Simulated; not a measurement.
# Nb2Sn2O7: properties at the relaxed cell

This session takes Nb2Sn2O7 and sets out to repeat the electronic structure at other levels of theory.

Program: an electronic-structure code. Level of theory: DFT PBE, scalar-relativistic, plane waves, PAW. These are calculated values, not measurements.

## (1) The starting structure

Symmetry: Fd-3m, No. 227, cubic system. Conventional cell: a = 10.702 Å, b = 10.702 Å, c = 10.702 Å, α = 90.00°, β = 90.00°, γ = 90.00°. Nb (site symmetry -3m) has 6 O at 2.01 Å as nearest neighbours. Sn (site symmetry -3m) has 2 O at 2.32 Å as nearest neighbours. O (site symmetry 2mm) is surrounded by 2 Nb at 2.01 Å. Around O (site symmetry -43m) lie 4 Sn at 2.32 Å.

Coordinates:

```cif
data_structure
_symmetry_space_group_name_H-M 'Fd-3m:1'
_symmetry_Int_Tables_number 227
_cell_length_a 10.7022
_cell_length_b 10.7022
_cell_length_c 10.7022
_cell_angle_alpha 90.000
_cell_angle_beta 90.000
_cell_angle_gamma 90.000
_cell_volume 1225.80
loop_
_atom_site_label
_atom_site_type_symbol
_atom_site_symmetry_multiplicity
_atom_site_Wyckoff_symbol
_atom_site_fract_x
_atom_site_fract_y
_atom_site_fract_z
_atom_site_occupancy
Nb1 Nb 16 d 0.12500 0.62500 0.12500 1
Sn1 Sn 16 c 0.87500 0.87500 0.12500 1
O1 O 48 f 0.25000 0.56227 0.25000 1
O2 O 8 a 0.25000 0.25000 0.25000 1
```

It goes back to an entry of the Materials Project, which need not be the stable form.

It is the result of an earlier relaxation at this level (volume 13.93 Å³/atom; gap on the mesh: 0.98 eV).

## (2) Level of theory: r2SCAN

The input, input.yaml:

```yaml
crystal:
  lattice:
    - [0.0, 5.3511035073, 5.3511035073]
    - [5.3511035073, 0.0, 5.3511035073]
    - [5.3511035073, 5.3511035073, 0.0]
  atoms:
    - { symbol: Nb, position: [0.125, 0.125, 0.125] }
    - { symbol: Nb, position: [0.625, 0.125, 0.125] }
    - { symbol: Nb, position: [0.125, 0.125, 0.625] }
    - { symbol: Nb, position: [0.125, 0.625, 0.125] }
    - { symbol: Sn, position: [0.625, 0.625, 0.125] }
    - { symbol: Sn, position: [0.625, 0.625, 0.625] }
    - { symbol: Sn, position: [0.125, 0.625, 0.625] }
    - { symbol: Sn, position: [0.625, 0.125, 0.625] }
    - { symbol: O, position: [0.0622741209, 0.4377258791, 0.0622741209] }
    - { symbol: O, position: [0.0622741209, 0.0622741209, 0.4377258791] }
    - { symbol: O, position: [0.8122741209, 0.1877258791, 0.8122741209] }
    - { symbol: O, position: [0.0622741209, 0.4377258791, 0.4377258791] }
    - { symbol: O, position: [0.1877258791, 0.8122741209, 0.1877258791] }
    - { symbol: O, position: [0.4377258791, 0.0622741209, 0.0622741209] }
    - { symbol: O, position: [0.1877258791, 0.1877258791, 0.8122741209] }
    - { symbol: O, position: [0.1877258791, 0.8122741209, 0.8122741209] }
    - { symbol: O, position: [0.75, 0.75, 0.75] }
    - { symbol: O, position: [0.8122741209, 0.1877258791, 0.1877258791] }
    - { symbol: O, position: [0.4377258791, 0.4377258791, 0.0622741209] }
    - { symbol: O, position: [0.8122741209, 0.8122741209, 0.1877258791] }
    - { symbol: O, position: [0.5, 0.5, 0.5] }
    - { symbol: O, position: [0.4377258791, 0.0622741209, 0.4377258791] }
basis:
  ecutwfc: 500
kpoints:
  mp_grid: { grid: [6, 6, 6] }
  band_path:
    path:
      - [[0.0, 0.0, 0.0], [0.5, 0.0, 0.5], [0.625, 0.25, 0.625]]
      - [[0.375, 0.375, 0.75], [0.0, 0.0, 0.0], [0.5, 0.5, 0.5], [0.5, 0.25, 0.75], [0.5, 0.0, 0.5]]
    npoints: 10
hamiltonian:
  xc: r2scan
scf:
  occupations: { method: gaussian, width: 0.02 }
  n_extra_bands: 55
output:
  forces: true
  stress: true
  eigenvalues: true
  populations: true
  dos: { projected: true, de: 0.02, nscf_kmesh: { grid: [9, 9, 9] } }
  bader: false
  write_density: true
  write_potential: true
  elf: true
  volumetric_format: npy
```

Started as:

```bash
> dft run input.yaml --threads 8 --pin off --max-ram 22528MiB --backend cpu --events-out ev --progress --plain --runs-dir out
```

The program printed:

```text
Warning: RAYON_NUM_THREADS=8 ignored (pool sized by the plan → 8); use --threads N
scf.n_extra_bands = 55 over 96 filled bands (N_el = 192.0): the run solves 151 bands
Engine: dft, x86_64-unknown-linux-gnu
Pseudopotentials: kind: paw
Pseudopotential: Nb, paw, valence charge 13, recommended cutoff 500 eV (meta_gga), Nb.paw
Pseudopotential: Sn, paw, valence charge 14, recommended cutoff 500 eV (meta_gga), Sn.paw
Pseudopotential: O, paw, valence charge 6, recommended cutoff 500 eV (meta_gga), O.paw
Functional definition: r2SCAN
  parameter k0 = 0.174
  parameter k1 = 0.065
  parameter a1 = 4.9479
  exchange = r2scan_x(k0 = k0, k1 = k1, a1 = a1)
  correlation = r2scan_c
Crystal: 22 atoms, lattice volume = 306.450 Å³
Basis set: ecut = 500 eV, 7799 PW (Γ), exchange–correlation on 240×240×240 points (64 copies of the dense FFT grid, shifted against one another)
Bands: 151, of which v1, the nominal top of the filled ones, is band 96 counted from 1 (95 counted from 0)
Symmetry: 48 space group operations
Space group: Fd-3m (ITA 227), of the structure as read, at distance tolerance 6.7e-5 Å
k-points: 16 of 216
Non-local potential: Nb, projectors of the file, l = 0: 3, l = 1: 2, l = 2: 2, l = 3: 1
Non-local potential: Sn, projectors of the file, l = 0: 2, l = 1: 2, l = 2: 2, l = 3: 2
Non-local potential: O, projectors of the file, l = 0: 2, l = 1: 2, l = 2: 1
PAW form: soft (Blöchl's): semilocal exchange-correlation on the pseudo side does not see the compensation charge
PAW frozen core: Nb, regenerated for the run's functional (the file was generated under x = pbe(κ = 0.804, μ = 0.2195149727645171), c = pbe(β = 0.06672455060314922))
PAW frozen core: Sn, regenerated for the run's functional (the file was generated under x = pbe(κ = 0.804, μ = 0.2195149727645171), c = pbe(β = 0.06672455060314922))
PAW frozen core: O, regenerated for the run's functional (the file was generated under x = pbe(κ = 0.804, μ = 0.2195149727645171), c = pbe(β = 0.06672455060314922))
PAW one-centre angular grid: Nb, 590 points (default); XC on 160 Gauss nodes
PAW one-centre angular grid: Sn, 590 points (default); XC on 249 of its mesh's 2787 points in the sphere
PAW one-centre angular grid: O, 302 points (default); XC on 160 Gauss nodes
Initial density: superposition of atomic densities (neutral atoms: chi_scale 0, normalization atom), corrected by the library's trained network
Initial wavefunctions: pseudopotential atomic-orbital guess
Functional: x = r2scan, c = r2scan; τ floored in thin density (d = 2e-4 eV/Å³)
SCF iter   1: F=—  HF=-50381.847037 eV  |F-HF|=—  |Δ(HF+E_count)|=         —  Δρ=1.68e-2  dr2=1.52e0  dr2_τ=1.10e0  ethr=1.77e-3  ⟨swp⟩=6.0  Hψ=10106  notcnv=0  defer=211
preconditioner: auto → Resta (q_TF=auto, 2.524 Å⁻¹)  ε∞=3.0  [insulator: Δε(μ)=1.652 eV  Ē_g=19.020 eV  σ=0.020 eV  W_gap=1.00  n_scr=64 (ndim 8)  ℏωp=26.8 eV  f_vac=0.035  D(μ)=0.00/eV (n_scr^D=0)  ε∞_Penn≈3.0]
SCF iter   2: F=—  HF=-50381.799033 eV  |F-HF|=—  |Δ(HF+E_count)|=   4.80e-2  Δρ=1.00e-2  dr2=1.76e-1  dr2_τ=1.10e-1  ethr=7.91e-4  ⟨swp⟩=2.9  Hψ=4292  notcnv=0  defer=773
SCF iter   3: F=—  HF=-50381.773292 eV  |F-HF|=—  |Δ(HF+E_count)|=   2.57e-2  Δρ=3.22e-3  dr2=2.56e-2  dr2_τ=1.73e-3  ethr=9.17e-5  ⟨swp⟩=2.0  Hψ=2710  notcnv=0  defer=773
SCF iter   4: F=—  HF=-50381.769682 eV  |F-HF|=—  |Δ(HF+E_count)|=   3.61e-3  Δρ=1.22e-3  dr2=2.47e-3  dr2_τ=4.08e-4  ethr=1.33e-5  ⟨swp⟩=2.0  Hψ=2486  notcnv=0  defer=773
SCF iter   5: F=—  HF=-50381.769878 eV  |F-HF|=—  |Δ(HF+E_count)|=   1.96e-4  Δρ=4.74e-4  dr2=6.84e-4  dr2_τ=9.83e-5  ethr=1.29e-6  ⟨swp⟩=2.0  Hψ=2411  notcnv=0  defer=773
SCF iter   6: F=—  HF=-50381.769789 eV  |F-HF|=—  |Δ(HF+E_count)|=   8.90e-5  Δρ=1.20e-4  dr2=3.48e-5  dr2_τ=4.00e-6  ethr=3.56e-7  ⟨swp⟩=2.0  Hψ=2411  notcnv=0  defer=773
SCF iter   7: F=—  HF=-50381.770290 eV  |F-HF|=—  |Δ(HF+E_count)|=   5.02e-4  Δρ=3.12e-5  dr2=3.16e-6  dr2_τ=1.65e-7  ethr=1.81e-8  ⟨swp⟩=2.0  Hψ=2949  notcnv=0  defer=773
SCF iter   8: F=—  HF=-50381.770291 eV  |F-HF|=—  |Δ(HF+E_count)|=   5.26e-7  Δρ=6.18e-6  dr2=1.66e-7  dr2_τ=7.72e-9  ethr=1.65e-9  ⟨swp⟩=2.0  Hψ=2458  notcnv=0  defer=773
SCF iter   9: F=-50381.770291 eV  HF=-50381.770291 eV  |F-HF|=4.45e-9  |Δ(HF+E_count)|=   1.83e-8  Δρ=1.57e-6  dr2=7.68e-9  dr2_τ=6.13e-10  ethr=5.21e-11  ⟨swp⟩=16.4  Hψ=18827  notcnv=0
SCF 1 converged in 9 iterations: F = -50381.770291 eV  dr2 = 7.68e-9
NSCF: frozen V_eff on 62 k-points
NSCF: frozen V_eff on 35 k-points
SCF converged after 9 iterations
Free energy (F): -50381.770291 eV
Harris-Foulkes:  -50381.770291 eV  (|F-HF|=4.45e-9)
Internal energy: -50381.770291 eV  (E = F + TS)
E sigma→0 (E₀):  -50381.770291 eV
Fermi energy:    10.490450 eV
--- Per-component energies (eV) ---
  E_band       = -1191.023166
  E_kinetic    = 4760.140451
  E_local      = -11893.782335  (includes V_loc(G=0)·N_el)
  E_nonlocal   = 979.637637
  E_hartree    = 4989.701706
  E_xc         = -3210.722788
  E_vxc        = -2846.382397  (∫ρ·V_xc dr)
  E_paw        = -31201.252080  (= ΣΔE_a)
  E_vpaw       = -2349.649169  (= ΣTr[D̂ρ^β])
  E_aug_tail   = 0.014615  (compensation charges beyond the density's cutoff)
  E_vtau       = 179.595325  (kinetic-family band-sum trace: ∫τ·v_τ [+ j·A + Jᵃ·Aᵃ] dr)
  E_ewald      = -14807.231881
  E_core_change = 1.724384  (= ΣΔE_core)
  E_smearing   = -0.000000  (= −TS)
  E_closure    = 0.000000  (closes the sum)
  Σ components = -50381.770291   (vs F -50381.770291, Δ=0.00e0)
--- Forces (eV/Å), atoms counted from 1 ---
  atom   1  Nb     0.00000000    -0.00000000     0.00000000
  atom   2  Nb     0.00000000    -0.00000000    -0.00000000
  atom   3  Nb     0.00000000    -0.00000000    -0.00000000
  atom   4  Nb     0.00000000     0.00000000    -0.00000000
  atom   5  Sn     0.00000000    -0.00000000    -0.00000000
  atom   6  Sn     0.00000000    -0.00000000     0.00000000
  atom   7  Sn     0.00000000     0.00000000     0.00000000
  atom   8  Sn     0.00000000    -0.00000000    -0.00000000
  atom   9  O      0.00000000     0.07379422    -0.00000000
  atom  10  O     -0.00000000     0.00000000     0.07379422
  atom  11  O      0.00000000     0.07379422     0.00000000
  atom  12  O     -0.07379422     0.00000000     0.00000000
  atom  13  O     -0.00000000    -0.07379422     0.00000000
  atom  14  O      0.07379422     0.00000000     0.00000000
  atom  15  O     -0.00000000    -0.00000000    -0.07379422
  atom  16  O      0.07379422    -0.00000000    -0.00000000
  atom  17  O      0.00000000    -0.00000000    -0.00000000
  atom  18  O     -0.07379422     0.00000000    -0.00000000
  atom  19  O      0.00000000    -0.00000000    -0.07379422
  atom  20  O     -0.00000000    -0.00000000     0.07379422
  atom  21  O     -0.00000000     0.00000000     0.00000000
  atom  22  O     -0.00000000    -0.07379422    -0.00000000
  max |Σ_I F_I| component: 7.11e-17 eV/Å
--- Stress (GPa, compression-positive) ---
       -3.777221       0.000000      -0.000000
       -0.000000      -3.777221      -0.000000
       -0.000000       0.000000      -3.777221
  P = ⅓ Tr σ = -3.7772 GPa (-37.772 kbar)
--- Band table (eV; the first three rows and the last of 16) ---
  k-point 0: bands = ["-48.5849", "-48.5747", "-48.5747", "-48.5747", "-24.0997", "-24.0581", "-24.0581", "-24.0581", "-24.0428", "-24.0428", "-23.8806", "-23.8806", "-23.8806", "-23.8427", "-23.8427", "-23.8427", "-12.0903", "-11.8963", "-11.8963", "-11.8908", "-11.8908", "-11.8908", "-11.8518", "-11.8518", "-11.8518", "-11.7799", "-11.7799", "-11.7799", "-11.7688", "-11.7688", "-11.7246", "-11.7246", "-11.7246", "-11.7118", "-11.7118", "-11.7118", "-10.4469", "-10.0303", "-10.0303", "-10.0303", "-9.8682", "-9.8682", "-8.9813", "-8.9813", "-8.9691", "-8.9691", "-8.9691", "-8.9466", "-8.5360", "-8.0868", "2.1280", "2.1280", "2.1280", "2.4623", "2.7343", "2.7343", "2.7343", "3.0520", "3.0520", "3.0520", "4.7583", "4.7583", "4.7583", "5.1824", "5.1824", "5.1824", "5.2401", "5.5528", "5.5528", "5.5528", "5.7474", "5.7474", "6.0259", "6.0259", "6.0992", "6.0992", "6.0992", "6.2709", "6.2709", "6.2709", "6.3108", "6.3512", "6.3512", "6.3512", "6.4505", "6.4505", "6.4505", "6.5669", "6.5669", "6.5669", "7.0850", "7.0850", "7.0850", "9.7315", "9.7315", "9.7315", "11.0241", "11.0241", "11.3473", "11.3473", "11.3473", "11.6555", "11.6555", "11.6555", "12.7549", "12.9504", "13.5756", "13.5756", "13.5756", "13.5854", "13.5854", "13.7835", "13.7835", "13.7835", "14.9879", "14.9879", "15.3008", "15.3008", "15.3008", "16.0471", "16.0471", "16.0471", "17.6728", "17.6728", "17.6728", "18.1297", "18.3487", "18.3487", "18.3487", "18.6192", "18.6192", "18.6192", "19.2677", "20.5588", "20.5588", "21.4533", "21.4533", "21.4533", "21.8090", "22.3259", "22.3259", "22.3259", "22.7718", "22.7718", "22.7718", "23.1740", "24.0539", "24.0539", "24.2070", "24.2070", "24.2070"]
[... 3 lines left out ...]
--- Löwdin populations: 22 sites ---
  site symbol       q [e]
     0     Nb     11.3566
     1     Nb     11.3566
     2     Nb     11.3566
     3     Nb     11.3566
     4     Sn     12.9636
     5     Sn     12.9636
     6     Sn     12.9636
     7     Sn     12.9636
     8      O      6.6826
     9      O      6.6826
    10      O      6.6826
    11      O      6.6826
    12      O      6.6826
    13      O      6.6826
    14      O      6.6826
    15      O      6.6826
    16      O      6.8430
    17      O      6.6826
    18      O      6.6826
    19      O      6.6826
    20      O      6.8430
    21      O      6.6826
  spilling = 0.004389 (of n_electrons = 192.000000)
```

It took 61 s on 8 threads of Intel Xeon Platinum 8259CL at 2.50GHz (Skylake/Cascade Lake), shared host; peak memory 4.2 GiB.

Per atom:

```
atom  Löwdin electrons
 Nb1             11.36
 Nb2             11.36
 Nb3             11.36
 Nb4             11.36
 Sn5             12.96
 Sn6             12.96
 Sn7             12.96
 Sn8             12.96
  O9              6.68
 O10              6.68
 O11              6.68
 O12              6.68
 O13              6.68
 O14              6.68
 O15              6.68
 O16              6.68
 O17              6.84
 O18              6.68
 O19              6.68
 O20              6.68
 O21              6.84
 O22              6.68
```

The Löwdin counts miss 0.84 of the 192 electrons, which the atomic orbitals do not span, so they are no charges.

bands.tsv at the labelled points (eV, zero at the valence-band top; the bands nearest the gap):

```
point  band 93  band 94  band 95  band 96  band 97  band 98  band 99  band 100
    Γ    -2.87    -0.22    -0.22    -0.22     1.07     1.07     1.39      1.39
    X    -1.26    -1.26    -0.04    -0.04     1.25     1.25     1.51      1.51
    U    -1.42    -1.18    -0.11    -0.06     1.30     1.50     1.61      1.72
    K    -1.42    -1.18    -0.11    -0.06     1.30     1.50     1.61      1.72
    Γ    -2.87    -0.22    -0.22    -0.22     1.07     1.07     1.39      1.39
    L    -1.60    -1.04     0.00     0.00     1.29     1.29     1.32      1.48
    W    -1.30    -1.30    -0.10    -0.10     1.49     1.49     1.68      1.68
    X    -1.26    -1.26    -0.04    -0.04     1.25     1.25     1.51      1.51
```

Highest filled and lowest empty level along the path:

```
distance (1/Å)  highest filled (eV)  lowest empty (eV)
          0.00                -0.22               1.07
          0.23                -0.15               1.22
          0.47                -0.05               1.27
          0.63                -0.04               1.25
          0.71                -0.05               1.27
          0.79                -0.06               1.30
          0.98                -0.08               1.35
          1.23                -0.16               1.18
          1.47                -0.22               1.08
          1.67                -0.12               1.24
          1.88                -0.01               1.29
          2.05                -0.03               1.32
          2.22                -0.08               1.40
          2.37                -0.10               1.48
          2.49                -0.07               1.36
          2.61                -0.04               1.26
```

States per cell in windows of 1 eV, from dos.tsv and pdos.tsv (zero at the valence-band top):

```csv
from,to,total,Nb 4d,Sn 5s,Sn 5p,O 2p
-7,-6,10.70,2.31,0.62,0.35,6.88
-6,-5,14.77,2.38,0.62,0.71,10.42
-5,-4,15.67,1.41,0.44,0.79,12.40
-4,-3,23.26,1.12,0.25,0.91,20.45
-3,-2,9.66,0.14,0.10,0.08,9.15
-2,-1,2.65,0.20,0.84,0.23,1.21
-1,0,5.00,0.40,1.78,0.17,2.50
0,1,0.00,0.00,0.00,0.00,0.00
1,2,12.70,9.57,0.07,0.77,2.00
2,3,8.67,5.17,0.04,1.23,1.89
3,4,10.09,2.31,0.06,4.51,2.03
4,5,8.32,0.93,0.08,5.23,1.39
5,6,6.83,2.10,0.05,2.78,1.19
6,7,7.13,3.27,0.07,1.13,1.65
```

Below -7 eV lie 110 or so more states.

Density in a lattice plane of the grid's cell (edges 7.57 and 7.57 Å, at 0.125 of the third edge), which holds Nb and Sn.

Ten even steps from '0' (0.06 e/Å³) to '9' (12.89 e/Å³):
```
000000000000000000000000
000011000000000000111000
000023100000000000023100
000012200000000000012210
000000100000000000000100
123210000000024310000000
023331000000038951000000
013332000000015982000000
001232100000001332000000
100000000100000000000000
221000001221000000000001
132000000132000000000000
011000000011000000000000
000000000000000000000000
001000000000011000122100
023210000000023210023200
023331000000023331001110
013332001110013332000000
001232100232001232000000
000000000122100000000000
```
Columns run along the first of these edges and rows up along the second, over one cell in 24 and 20 even steps from the bottom left corner. Atoms in the plane (fractional): Nb at (0.13, 0.12), Nb at (0.63, 0.12), Nb at (0.12, 0.63), Sn at (0.62, 0.62).

ELF in the same plane.

Values, 12 rows by 12 columns:
```
0.05 0.66 0.80 0.53 0.08 0.50 0.64 0.20 0.21 0.74 0.78 0.33
0.08 0.44 0.78 0.79 0.48 0.08 0.15 0.12 0.13 0.77 0.72 0.78
0.25 0.49 0.40 0.80 0.62 0.15 0.36 0.34 0.28 0.28 0.77 0.74
0.47 0.59 0.73 0.18 0.20 0.12 0.36 0.02 0.14 0.28 0.13 0.21
0.14 0.75 0.59 0.47 0.21 0.12 0.28 0.14 0.02 0.34 0.12 0.20
0.82 0.36 0.50 0.27 0.74 0.79 0.24 0.28 0.36 0.36 0.15 0.64
0.80 0.78 0.44 0.10 0.77 0.72 0.79 0.12 0.12 0.15 0.08 0.50
0.54 0.78 0.65 0.07 0.35 0.77 0.74 0.21 0.20 0.62 0.48 0.08
0.27 0.45 0.16 0.06 0.07 0.10 0.27 0.47 0.18 0.80 0.79 0.53
0.45 0.59 0.74 0.16 0.65 0.44 0.50 0.59 0.73 0.40 0.78 0.80
0.12 0.76 0.59 0.45 0.78 0.78 0.36 0.75 0.59 0.49 0.44 0.66
0.06 0.12 0.45 0.27 0.54 0.80 0.82 0.14 0.47 0.25 0.08 0.05
```
Columns run along the first of these edges and rows up along the second, over one cell in 12 and 12 even steps from the bottom left corner. Atoms in the plane (fractional): Nb at (0.13, 0.12), Nb at (0.63, 0.12), Nb at (0.12, 0.63), Sn at (0.62, 0.62).

Both are smooth fields of the valence electrons: close to the nuclei they are not physical.

The highest ELF values outside the cores: 0.83 in the shell around O, 0.6 Å from O.

[end of part 1 of 2]
